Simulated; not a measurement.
# TiSi: substituted relatives

The structure type of TiSi is kept and its elements are changed: Si → C; Si → C, Ti → Zr. Wanted are volume, gap and formation energy of each.

Computed with an electronic-structure code (DFT PBEsol, scalar-relativistic, plane waves, PAW, unless a step's input says otherwise).

2 further runs of the same task are left out: 2 set aside as unsound or not needed.

## (1) The structure to begin with

It takes space group Cmmm (No. 65, orthorhombic). Conventional cell: a = 3.601 Å, b = 4.143 Å, c = 3.789 Å, α = 90.00°, β = 90.00°, γ = 90.00°. Around Ti (site symmetry mmm) lie 8 Si at 2.61 to 2.81 Å and 4 Ti at 2.74 Å. Si (site symmetry mmm) has 8 Ti at 2.61 to 2.81 Å and 4 Si at 2.74 Å as nearest neighbours.

Structure file:

```cif
data_structure
_symmetry_space_group_name_H-M 'Cmmm'
_symmetry_Int_Tables_number 65
_cell_length_a 3.6008
_cell_length_b 4.1429
_cell_length_c 3.7893
_cell_angle_alpha 90.000
_cell_angle_beta 90.000
_cell_angle_gamma 90.000
_cell_volume 56.53
loop_
_atom_site_label
_atom_site_type_symbol
_atom_site_symmetry_multiplicity
_atom_site_Wyckoff_symbol
_atom_site_fract_x
_atom_site_fract_y
_atom_site_fract_z
_atom_site_occupancy
Ti1 Ti 2 b 0.00000 0.50000 0.00000 1
Si1 Si 2 d 0.00000 0.00000 0.50000 1
```

It is the result of an earlier relaxation at this level (volume 14.13 Å³/atom; gap on the mesh: none (metal)).

## (2) Si → C: the starting cell

The start of TiC: fractional positions of relaxed TiSi, cell scaled by 0.912, a guess from tabulated radii.

## (3) Quick check of gap, pressure and forces (TiC)

File input.yaml:

```yaml
crystal:
  lattice:
    - [3.2831203165, 0.0, 0.0]
    - [0.0, 6.909963941, 0.0]
    - [0.0, 0.0, 3.7774007511]
  atoms:
    - { symbol: Ti, position: [0.0, 0.5, 0.0507574436] }
    - { symbol: Ti, position: [0.5, 0.5, 0.5507434951] }
    - { symbol: Ti, position: [0.5, 0.0, 0.5507465107] }
    - { symbol: Ti, position: [0.0, 0.0, 0.0507528495] }
    - { symbol: C, position: [0.0, 0.7499993708, 0.5507483869] }
    - { symbol: C, position: [0.0, 0.2500006292, 0.5507483869] }
    - { symbol: C, position: [0.5, 0.2499997024, 0.0507514638] }
    - { symbol: C, position: [0.5, 0.7500002976, 0.0507514638] }
basis:
  ecutwfc: 420
kpoints:
  mp_grid: { grid: [6, 4, 6] }
hamiltonian:
  xc: pbesol
scf:
  occupations: { method: gaussian, width: 0.1 }
output:
  forces: true
  stress: true
  eigenvalues: true
```

Launch:

```sh
> dft run input.yaml --threads 2 --pin off --max-ram 5120MiB --backend cpu --events-out ev --progress --plain --runs-dir out
```

Log (excerpt; [...] marks lines left out):

```text
Warning: the atoms were moved onto the symmetric positions of the space group found under crystal.symmetry.tolerance 1.0e-5 (fractional; no operation is sought that the atoms, as they stand in a round, miss by more than twice it, and no atom is moved by as much as it), and the run uses [...]
Warning: RAYON_NUM_THREADS=2 ignored (pool sized by the plan → 2); use --threads N
[...]
Pseudopotentials: kind: paw
Pseudopotential: Ti, paw, valence charge 12, recommended cutoff 420 eV (normal), Ti.paw
Pseudopotential: C, paw, valence charge 4, recommended cutoff 420 eV (normal), C.paw
Functional definition: PBEsol
[...]
Crystal: 8 atoms, lattice volume = 85.695 Å³
Basis set: ecut = 420 eV, 1677 PW (Γ), exchange–correlation on 48×96×54 points (8 copies of the dense FFT grid, shifted against one another)
[...]
SCF converged after 6 iterations
Free energy (F): -10878.223512 eV
[...]
E sigma→0 (E₀):  -10878.217102 eV
Entropy (-TS):   -0.012820 eV (-1.603 meV/atom)
Fermi energy:    14.395823 eV
[...]
--- Forces (eV/Å), atoms counted from 1 ---
  atom   1  Ti     0.00000000     0.00000000    -0.00000000
  atom   2  Ti    -0.00000000    -0.00000000     0.00000000
  atom   3  Ti     0.00000000    -0.00000000     0.00000000
  atom   4  Ti     0.00000000     0.00000000    -0.00000000
  atom   5  C      0.00000000     0.00000000    -0.00000000
  atom   6  C      0.00000000     0.00000000    -0.00000000
  atom   7  C      0.00000000     0.00000000     0.00000000
  atom   8  C      0.00000000     0.00000000     0.00000000
[...]
--- Stress (GPa, compression-positive) ---
      -11.351196      -0.000000       0.000000
       -0.000000     -64.343390      -0.000000
       -0.000000       0.000000      14.634334
  P = ⅓ Tr σ = -20.3534 GPa (-203.534 kbar)
--- Band table (eV; the first three rows and the last of 48) ---
[...]
```

Wall time 7.8 s (2 threads of Arm Neoverse V1, shared host); peak memory 0.42 GiB.

The probe gives pressure -20.4 GPa, largest force 0.00 eV/Å, gap on this mesh none (metal). With stress or forces this large, a rough relaxation on a coarse mesh goes ahead of the careful one.

(Continued in part 2 of 4.)
